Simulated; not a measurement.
Crystal: EuMg2Fe.

```
CELL_PARAMETERS angstrom
4.84177 0.00000 0.00000
-2.42088 4.19309 0.00000
0.00000 0.00000 5.13784
ATOMIC_POSITIONS crystal
Eu 0.00000 0.00000 0.50000
Fe 0.00000 0.00000 0.00000
Mg 0.33333 0.66667 0.02156
Mg 0.66667 0.33333 0.97844
```

The cell comes from a database or a generator and needn't be the stable form of this composition.

Base run:

```yaml
Program: an electronic-structure code
Functional: PBE
Potentials_or_basis: built-in PAW
Cutoff: 420 eV
Density_cutoff: 1680 eV
k_mesh: 6 × 6 × 5
Occupations: fermi-dirac, width 0.05 eV
Spin: collinear spin, ferromagnetic start
Starting_moments: "[7.0, 3.0, 0.0, 0.0] μB"
```

Its results: band gap on the k mesh none (metal or under the smearing width); pressure -0.2 GPa; net moment 5.24 μB per cell; site moments Eu +6.57; Fe -2.02; Mg +0.03 μB; largest force 0.047 eV/Å.

**Question.** The run is repeated on the same cell with these changes: functional from PBE to PBEsol; occupations from fermi-dirac, width 0.05 eV to gaussian, width 0.05 eV. What comes out?

**Answer.** Band gap on the k mesh none (metal or under the smearing width); pressure -2.0 GPa; net moment 5.16 μB per cell; site moments Eu +6.56; Fe -2.02; Mg +0.03 μB; largest force 0.044 eV/Å.

Caveats: spin-orbit coupling is left out, which moves the levels of the heavy elements; without U or exact exchange the f levels are misplaced, which can close gaps and shift moments and volumes; the PAW data sets come from PBE, with cores solved anew for the run's functional, which leaves a small shift of forces and pressure (some runs).

Not every run made on this cell is shown here.

Wall-clock times with 4 atoms in the input: PBEsol single point, 37 s on one thread of Intel Xeon at 2.3 GHz; PBE single point, 42 s on 2 threads of AMD EPYC 9R45 (Zen 5). Launch command of the longer: `dft run input.yaml --threads 2 --pin off --max-ram 5120MiB --backend cpu --events-out ev --progress --plain --runs-dir out`. Each time covers all that its run computed. The hosts were shared with other jobs. The program was a development build.
